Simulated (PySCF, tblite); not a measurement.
# C14H18BP: NMR shifts

Aim: compute the NMR shifts of C14H18BP (`[BH3-][P@@+](C)(c1ccccc1)c1ccccc1C`).

Programs: tblite 0.8.0 and PySCF 2.14.0, with routines of our own; each step states its level. All values are computed. Atoms count from 0.

**What was measured.**

From supporting information or article, doi 10.1039/c1cc14856g, for a solution: $^{31}$P shift of P1 in CDCl3 against 85 % H3PO4 10.2 ppm.

How close the calculation comes is told below.

## 1. The starting structure

34 atoms, charge 0, multiplicity 1; geometry from: force field, distance geometry or constructed start.

## 2. Geometry optimisation with GFN2-xTB

Job settings and geometry (Å):

```
{"job": {"kind": "relax", "xc": "GFN2-xTB", "basis": "xTB"}, "charge": 0, "multiplicity": 1}
B     -0.060800    -2.603600    -0.438000
P      0.120600    -0.996300     0.562500
C      0.448200    -1.500500     2.289400
C      1.555700    -0.045800     0.028700
C      2.718000    -0.707600    -0.394100
C      3.839500     0.032100    -0.782400
C      3.817700     1.430300    -0.720500
C      2.674300     2.089500    -0.263100
C      1.548400     1.348600     0.118700
C     -1.392600    -0.009000     0.420100
C     -2.088600     0.343600     1.586100
C     -3.253600     1.108300     1.523000
C     -3.743700     1.535900     0.295800
C     -3.061100     1.201100    -0.884400
C     -1.880600     0.450000    -0.837700
C     -1.214100     0.094000    -2.136900
H     -1.219100    -2.882900    -0.519400
H      0.385500    -2.452000    -1.528300
H      0.517900    -3.484600     0.108700
H     -0.412100    -2.086300     2.676300
H      0.591500    -0.593300     2.919200
H      1.359000    -2.120200     2.327100
H      2.762600    -1.782600    -0.430800
H      4.730800    -0.481400    -1.121300
H      4.689000     2.002100    -1.011200
H      2.649300     3.166500    -0.204000
H      0.670500     1.876900     0.478100
H     -1.738100     0.031700     2.562400
H     -3.776900     1.372300     2.430000
H     -4.646700     2.123600     0.246600
H     -3.463600     1.538300    -1.830100
H     -0.113600     0.191400    -2.073300
H     -1.542800     0.772900    -2.959800
H     -1.478300    -0.945100    -2.426400
```

On the command line:

```
$ OMP_NUM_THREADS=2 python large_run.py task.json out
```

The driver reads the jobs from task.json and runs them one after another.

Log:

```text
step      E/eV     max force
  0   -1166.84799    1.874
  1   -1166.99845    0.900
  2   -1167.07943    0.739
  3   -1167.12220    0.497
  4   -1167.14932    0.291
  5   -1167.16232    0.212
  6   -1167.17125    0.209
  7   -1167.18089    0.218
  8   -1167.19233    0.211
  9   -1167.20279    0.179
 10   -1167.21105    0.172
 11   -1167.21715    0.159
 12   -1167.22166    0.132
 13   -1167.22528    0.118
 14   -1167.22865    0.116
 15   -1167.23231    0.185
 16   -1167.23634    0.180
 17   -1167.23979    0.106
 18   -1167.24196    0.075
 19   -1167.24274    0.058
 20   -1167.24418    0.050
 21   -1167.24458    0.054
 22   -1167.24562    0.059
 23   -1167.24638    0.065
 24   -1167.24706    0.069
 25   -1167.24785    0.082
 26   -1167.24879    0.065
 27   -1167.24972    0.060
 28   -1167.25045    0.045
 29   -1167.25106    0.049
 30   -1167.25175    0.052
 31   -1167.25263    0.072
 32   -1167.25365    0.080
 33   -1167.25474    0.067
 34   -1167.25597    0.096
 35   -1167.25736    0.098
 36   -1167.25880    0.093
 37   -1167.26009    0.076
 38   -1167.26121    0.066
 39   -1167.26223    0.061
 40   -1167.26314    0.060
 41   -1167.26387    0.065
 42   -1167.26443    0.050
 43   -1167.26491    0.041
 44   -1167.26538    0.040
 45   -1167.26586    0.048
 46   -1167.26637    0.050
 47   -1167.26694    0.047
 48   -1167.26761    0.053
 49   -1167.26830    0.050
 50   -1167.26901    0.054
 51   -1167.26980    0.061
 52   -1167.27070    0.060
 53   -1167.27162    0.059
 54   -1167.27241    0.049
 55   -1167.27299    0.040
 56   -1167.27348    0.044
 57   -1167.27399    0.051
 58   -1167.27451    0.050
 59   -1167.27493    0.037
 60   -1167.27522    0.038
 61   -1167.27549    0.039
 62   -1167.27579    0.040
 63   -1167.27623    0.034
 64   -1167.27656    0.036
 65   -1167.27688    0.037
 66   -1167.27713    0.035
 67   -1167.27738    0.032
 68   -1167.27764    0.033
 69   -1167.27796    0.038
 70   -1167.27833    0.043
 71   -1167.27870    0.038
 72   -1167.27903    0.033
 73   -1167.27933    0.041
 74   -1167.27963    0.042
 75   -1167.27992    0.033
 76   -1167.28015    0.037
 77   -1167.28038    0.032
 78   -1167.28060    0.034
 79   -1167.28098    0.045
 80   -1167.28125    0.059
 81   -1167.28158    0.052
 82   -1167.28178    0.028
 83   -1167.28196    0.020
 84   -1167.28211    0.031
 85   -1167.28227    0.034
 86   -1167.28244    0.028
 87   -1167.28264    0.030
 88   -1167.28292    0.042
 89   -1167.28326    0.051
 90   -1167.28364    0.048
 91   -1167.28399    0.056
 92   -1167.28436    0.041
 93   -1167.28477    0.048
 94   -1167.28541    0.054
 95   -1167.28589    0.049
 96   -1167.28642    0.048
 97   -1167.28691    0.050
 98   -1167.28752    0.064
 99   -1167.28817    0.055
100   -1167.28880    0.052
101   -1167.28852    0.142
102   -1167.28982    0.056
103   -1167.29031    0.043
104   -1167.29190    0.052
105   -1167.29258    0.058
106   -1167.29383    0.070
107   -1167.29519    0.070
108   -1167.29627    0.051
109   -1167.29683    0.045
110   -1167.29722    0.070
111   -1167.29763    0.047
112   -1167.29844    0.033
113   -1167.29885    0.033
114   -1167.29929    0.035
115   -1167.29962    0.034
116   -1167.30009    0.036
117   -1167.30061    0.045
118   -1167.30113    0.049
119   -1167.30159    0.048
120   -1167.30202    0.043
121   -1167.30247    0.037
122   -1167.30302    0.037
123   -1167.30374    0.039
124   -1167.30436    0.044
125   -1167.30489    0.039
126   -1167.30535    0.036
127   -1167.30583    0.047
128   -1167.30635    0.038
129   -1167.30693    0.042
130   -1167.30747    0.037
131   -1167.30791    0.035
132   -1167.30829    0.033
133   -1167.30860    0.024
134   -1167.30883    0.025
135   -1167.30903    0.024
136   -1167.30927    0.025
137   -1167.30953    0.025
138   -1167.30973    0.025
139   -1167.30988    0.027
140   -1167.31002    0.024
141   -1167.31017    0.021
142   -1167.31032    0.019
```

Hardware: 2 threads of Arm Neoverse V1, shared host.

Relaxation path:

```tsv
step	energy from step 0 (eV)	largest force (eV/Å)
0	0.0000	1.8737
1	-0.1505	0.9002
2	-0.2314	0.7387
3	-0.2742	0.4963
4	-0.3013	0.2911
5	-0.3143	0.2118
6	-0.3233	0.2087
7	-0.3329	0.2182
8	-0.3443	0.2103
19	-0.3947	0.0581
31	-0.4046	0.0719
43	-0.4169	0.0408
55	-0.4250	0.0396
67	-0.4294	0.0326
78	-0.4326	0.0343
90	-0.4357	0.0479
102	-0.4418	0.0560
114	-0.4513	0.0356
126	-0.4574	0.0364
138	-0.4617	0.0253
139	-0.4619	0.0269
140	-0.4620	0.0239
141	-0.4622	0.0212
142	-0.4623	0.0192
```

Close pairs (by a distance rule), those that changed most:

```tsv
bond	before (Å)	after (Å)	change (Å)
C15–H32	1.116	1.088	-0.028
B0–P1	1.902	1.930	+0.028
C9–C14	1.425	1.400	-0.025
P1–C3	1.802	1.827	+0.025
C2–H20	1.114	1.089	-0.024
C2–H19	1.110	1.089	-0.022
C15–H33	1.111	1.089	-0.021
C12–C13	1.404	1.383	-0.021
```

The end geometry stands in the next job.

## 3. Geometry optimisation at PBE0-D3(BJ)/def2-SVP

Job settings and geometry (Å):

```
{"job": {"xc": "PBE0", "basis": "def2-SVP", "d3": "d3bj", "grid": 1, "kind": "geom"}, "charge": 0, "multiplicity": 1}
B     -0.112374    -2.958507    -0.290311
P      0.046294    -1.195606     0.477963
C      0.401769    -1.344775     2.272741
C      1.441680    -0.123169    -0.011988
C      2.521955    -0.690037    -0.674743
C      3.606423     0.092622    -1.031060
C      3.610913     1.445862    -0.734957
C      2.532104     2.015299    -0.076585
C      1.450536     1.234585     0.287522
C     -1.369158    -0.047334     0.387739
C     -2.152434     0.212281     1.507997
C     -3.244572     1.056970     1.429450
C     -3.568521     1.649612     0.221742
C     -2.806012     1.379458    -0.900347
C     -1.709559     0.529789    -0.841373
C     -0.906750     0.263736    -2.075444
H     -1.104617    -3.385493     0.218405
H     -0.189721    -2.866597    -1.473978
H      0.879530    -3.512012     0.081439
H     -0.379948    -1.932221     2.751267
H      0.505498    -0.373761     2.755506
H      1.338753    -1.894524     2.360710
H      2.493554    -1.744443    -0.911069
H      4.445820    -0.351691    -1.545279
H      4.454408     2.058018    -1.019607
H      2.533195     3.071777     0.150175
H      0.603589     1.678158     0.793850
H     -1.910693    -0.248767     2.453267
H     -3.840057     1.251165     2.309119
H     -4.416843     2.314151     0.150012
H     -3.065247     1.834925    -1.845769
H     -0.101964     0.994762    -2.170063
H     -1.533474     0.333139    -2.962565
H     -0.462145    -0.729624    -2.032945
```

Log:

```text
step   0  E = -909.25081067  max force = 0.014108
step   1  E = -909.25612868  max force = 0.004853
step   2  E = -909.25631715  max force = 0.002035
step   3  E = -909.25636228  max force = 0.001272
step   4  E = -909.25642149  max force = 0.001044
step   5  E = -909.25645560  max force = 0.000950
step   6  E = -909.25647513  max force = 0.000383
optimisation converged
```

Wall time 3.6 min (2 threads of Arm Neoverse V1, shared host); peak memory 1.7 GiB.

The steps of the relaxation:

```tsv
step	energy from step 0 (eV)	largest force component (eV/Å)
0	0.0000	0.7255
1	-0.1447	0.2496
2	-0.1498	0.1046
3	-0.1511	0.0654
4	-0.1527	0.0537
5	-0.1536	0.0489
6	-0.1541	0.0197
```

Close pairs (by a distance rule), those that changed most:

```tsv
bond	before (Å)	after (Å)	change (Å)
B0–H18	1.195	1.227	+0.032
B0–H17	1.190	1.220	+0.030
B0–H16	1.194	1.224	+0.030
P1–C2	1.836	1.822	-0.013
C9–C14	1.400	1.413	+0.013
C12–H29	1.080	1.093	+0.013
C5–H23	1.080	1.093	+0.013
C13–H30	1.081	1.093	+0.012
```

The final coordinates are the input of the step that follows.

```tsv
at the end point	value
point group (found at 0.08 Å tolerance)	C1
rotational constants (GHz, main isotopes)	0.769, 0.356, 0.315
dipole moment (D)	5.12
```

## 4. NMR shifts: GIAO PBE0/pcSseg-2

Job settings and geometry (Å):

```
{"job": {"kind": "nmr", "xc": "PBE0", "basis": "pcSseg-2", "pop": true}, "charge": 0, "multiplicity": 1}
B     -0.136389    -2.416024     0.280232
P     -0.037522    -0.688509     1.111260
C      0.233915    -0.895071     2.901447
C      1.372878     0.346005     0.594650
C      2.415799    -0.242539    -0.127181
C      3.514304     0.525057    -0.511976
C      3.572079     1.877733    -0.181189
C      2.530414     2.468434     0.535667
C      1.432320     1.705671     0.923816
C     -1.487015     0.411530     0.953278
C     -2.282553     0.681912     2.073800
C     -3.409054     1.493791     1.975705
C     -3.749892     2.046268     0.744901
C     -2.965686     1.777312    -0.373080
C     -1.830953     0.961683    -0.301709
C     -1.014692     0.724339    -1.537915
H     -1.129731    -2.909724     0.797264
H     -0.218020    -2.286312    -0.930318
H      0.904738    -2.951387     0.647920
H     -0.572276    -1.507200     3.329658
H      0.307569     0.068154     3.424923
H      1.178426    -1.445450     3.012314
H      2.354949    -1.301127    -0.392007
H      4.326692     0.063594    -1.078358
H      4.431805     2.478613    -0.487604
H      2.572583     3.530280     0.789867
H      0.608099     2.171940     1.471451
H     -2.027931     0.251576     3.043646
H     -4.018361     1.689733     2.860748
H     -4.631908     2.684444     0.651540
H     -3.240789     2.206173    -1.340534
H     -0.159676     1.418797    -1.582891
H     -1.622881     0.881087    -2.439619
H     -0.609552    -0.296585    -1.571499
```

With the program's defaults for keys left out, this is: GIAO PBE0/pcSseg-2 NMR shielding, non-relativistic, gas phase.

Log:

```text
nearly dependent basis: matrix products in double precision
start: PBE on a coarse grid of 27411 points
cycle   1  E = -909.5776835902  dE =  1.809e+00  |g| = 9.208e-01  |ddm| = 4.601e+00
cycle   2  E = -909.3447620393  dE =  2.329e-01  |g| = 1.288e+00  |ddm| = 3.069e+00
cycle   3  E = -909.8072343898  dE = -4.625e-01  |g| = 1.918e-01  |ddm| = 2.073e+00
cycle   4  E = -909.8120400072  dE = -4.806e-03  |g| = 1.357e-01  |ddm| = 3.717e-01
cycle   5  E = -909.8171517113  dE = -5.112e-03  |g| = 3.562e-02  |ddm| = 1.831e-01
cycle   6  E = -909.8174524399  dE = -3.007e-04  |g| = 1.357e-02  |ddm| = 5.389e-02
cycle   7  E = -909.8174939039  dE = -4.146e-05  |g| = 5.351e-03  |ddm| = 1.981e-02
final grid: 246957 points
cycle   8  E = -909.9330879197  dE = -1.059e-02  |g| = 4.331e-02  |ddm| = 8.479e-01
cycle   9  E = -909.9330587928  dE =  2.913e-05  |g| = 4.240e-02  |ddm| = 1.029e-01
cycle  10  E = -909.9335228318  dE = -4.640e-04  |g| = 1.105e-02  |ddm| = 6.500e-02
cycle  11  E = -909.9335511519  dE = -2.832e-05  |g| = 4.298e-03  |ddm| = 1.808e-02
cycle  12  E = -909.9335561375  dE = -4.986e-06  |g| = 8.515e-04  |ddm| = 5.529e-03
cycle  13  E = -909.9335562990  dE = -1.615e-07  |g| = 3.065e-04  |ddm| = 1.400e-03
cycle  14  E = -909.9335563232  dE = -2.415e-08  |g| = 1.042e-04  |ddm| = 5.459e-04
cycle  15  E = -909.9335563256  dE = -2.420e-09  |g| = 5.097e-05  |ddm| = 1.689e-04
converged SCF energy = -909.9335563256

GIAO shielding tensors (ppm)
atom      isotropic    diamagn.    paramagn.     s11        s22        s33       span
  0 B      145.035     194.279     -49.245    140.162    144.564    150.379     10.217
  1 P      299.108     972.976    -673.868    248.134    303.493    345.696     97.562
  2 C      166.912     248.920     -82.008    157.127    163.684    179.925     22.798
  3 C       39.221     263.606    -224.384    -57.211      2.650    172.225    229.437
  4 C       39.191     258.193    -219.002    -78.086     19.225    176.436    254.522
  5 C       45.613     253.567    -207.954    -68.078     30.500    174.416    242.494
  6 C       43.710     253.771    -210.061    -70.035     26.345    174.820    244.856
  7 C       46.468     254.776    -208.308    -68.476     33.791    174.089    242.566
  8 C       42.657     260.074    -217.417    -72.201     26.364    173.808    246.009
  9 C       42.053     259.562    -217.509    -48.903     11.965    163.098    212.001
 10 C       43.705     258.153    -214.448    -73.998     33.086    172.026    246.023
 11 C       49.825     254.004    -204.179    -63.002     37.926    174.550    237.552
 12 C       43.684     253.729    -210.045    -70.964     29.475    172.540    243.504
 13 C       42.895     258.966    -216.072    -66.715     40.350    155.049    221.765
 14 C       28.204     254.631    -226.426    -78.460     -8.188    171.260    249.719
 15 C      159.970     253.043     -93.073    144.860    158.090    176.959     32.099
 16 H       30.190      32.665      -2.474     26.841     29.102     34.628      7.788
 17 H       29.708      34.135      -4.427     26.018     29.450     33.656      7.638
 18 H       29.761      33.351      -3.590     27.163     27.746     34.373      7.209
 19 H       29.327      32.402      -3.076     25.312     26.455     36.214     10.902
 20 H       29.738      33.360      -3.623     25.956     27.596     35.661      9.706
 21 H       29.780      30.660      -0.880     25.210     28.838     35.290     10.080
 22 H       22.552      36.906     -14.354     17.902     19.984     29.771     11.869
 23 H       23.493      29.577      -6.083     19.960     23.457     27.063      7.103
 24 H       23.569      26.511      -2.942     20.202     24.101     26.406      6.204
 25 H       23.793      29.882      -6.089     20.093     23.332     27.955      7.862
 26 H       23.981      37.199     -13.218     19.729     20.310     31.904     12.175
 27 H       23.406      35.478     -12.072     18.589     20.601     31.027     12.438
 28 H       23.698      27.632      -3.934     20.192     23.799     27.104      6.912
 29 H       23.604      26.529      -2.926     20.260     24.064     26.487      6.227
 30 H       23.842      32.837      -8.995     19.947     22.624     28.956      9.009
 31 H       30.026      36.558      -6.532     23.931     31.515     34.632     10.701
 32 H       29.332      33.300      -3.969     23.560     28.319     36.116     12.555
 33 H       27.928      37.202      -9.273     21.163     28.963     33.658     12.495
```

Wall time 2.9 min (2 threads of Arm Neoverse V1, shared host); peak memory 2.5 GiB.

Shifts follow as δ = σ(reference) − σ, with reference shieldings (ppm) from runs at the same level and on the same kind of geometry: $^{1}$H TMS 31.25, $^{13}$C TMS 184.1, $^{31}$P H3PO4 296.6, $^{11}$B BF3·OEt2 99.1. The references are single molecules in the gas phase, so shifts against H2O, NH3, PH3, H3PO4 or CFCl3 are not on the usual liquid scales and can be off by tens of ppm. Atoms listed in one row are averaged.

```tsv
atoms	environment	σ (ppm)	δ (ppm)	measured
C14	substituted aromatic carbon	28.2	155.9	–
C3	substituted aromatic carbon	39.2	144.9	–
C4, C8	aromatic CH	40.9	143.2	–
C9	substituted aromatic carbon	42.1	142.1	–
C13	aromatic CH	42.9	141.2	–
C12	aromatic CH	43.7	140.4	–
C10	aromatic CH	43.7	140.4	–
C6	aromatic CH	43.7	140.4	–
C5, C7	aromatic CH	46.0	138.1	–
C11	aromatic CH	49.8	134.3	–
C15	methyl carbon on an aromatic ring	160.0	24.2	–
C2	methyl carbon bonded to P	166.9	17.2	–
H22, H26	hydrogen on an aromatic CH	23.27	7.98	–
H27	hydrogen on an aromatic CH	23.41	7.84	–
H24	hydrogen on an aromatic CH	23.57	7.68	–
H29	hydrogen on an aromatic CH	23.60	7.64	–
H23, H25	hydrogen on an aromatic CH	23.64	7.60	–
H28	hydrogen on an aromatic CH	23.70	7.55	–
H30	hydrogen on an aromatic CH	23.84	7.40	–
H31, H32, H33	hydrogen on a methyl carbon on an aromatic ring	29.10	2.15	–
H19, H20, H21	hydrogen on a methyl carbon bonded to P	29.61	1.63	–
H16, H17, H18	hydrogen on a boron bonded to P	29.89	1.36	–
B0	boron bonded to P, 3 H	145.0	-46.0	–
P1	phosphorus bonded to 3 C, B	299.1	-2.5	10.2
```

Measured values: solution, CDCl3; supporting information or article, doi 10.1039/c1cc14856g, against 85 % H3PO4.

The run also stored atomic charges by several schemes (e):

```tsv
atoms	Mulliken	IAO	Hirshfeld	ESP fit
B0	-0.22	-0.68	-0.16	-0.23
P1	0.00	1.07	0.36	0.48
C2	-0.17	-0.64	-0.15	-0.70
C3	0.09	-0.22	-0.05	0.13
C4, C8	-0.04	-0.14	-0.04	-0.15
C5, C7	-0.03	-0.15	-0.05	-0.15
C6	0.00	-0.14	-0.04	-0.11
C9	0.07	-0.23	-0.05	-0.15
C10	-0.08	-0.14	-0.05	-0.06
C11	-0.07	-0.16	-0.05	-0.22
C12	0.02	-0.14	-0.04	-0.06
C13	-0.18	-0.16	-0.05	-0.28
C14	0.20	0.04	0.02	0.36
C15	-0.04	-0.44	-0.13	-0.69
```

Mayer bond orders: B0–P1 1.11, P1–C2 0.93, P1–C3 0.85, C3–C4 1.31, C4–C5 1.44, C5–C6 1.41, C6–C7 1.40, C7–C8 1.45, P1–C9 0.86, C9–C10 1.29, C10–C11 1.45, C11–C12 1.40, C12–C13 1.43, C13–C14 1.42, C14–C15 1.02, C8–C3 1.33, C14–C9 1.33.

Ring of atoms C3, C4, C5, C6, C7, C8: NICS(0) -8.0, NICS(1) -10.0, NICS(1)zz -28.6 ppm (means of both faces).

Ring of atoms C9, C10, C11, C12, C13, C14: NICS(0) -7.8, NICS(1) -9.6, NICS(1)zz -27.5 ppm (means of both faces).

(Part 1 of 2 ends here.)
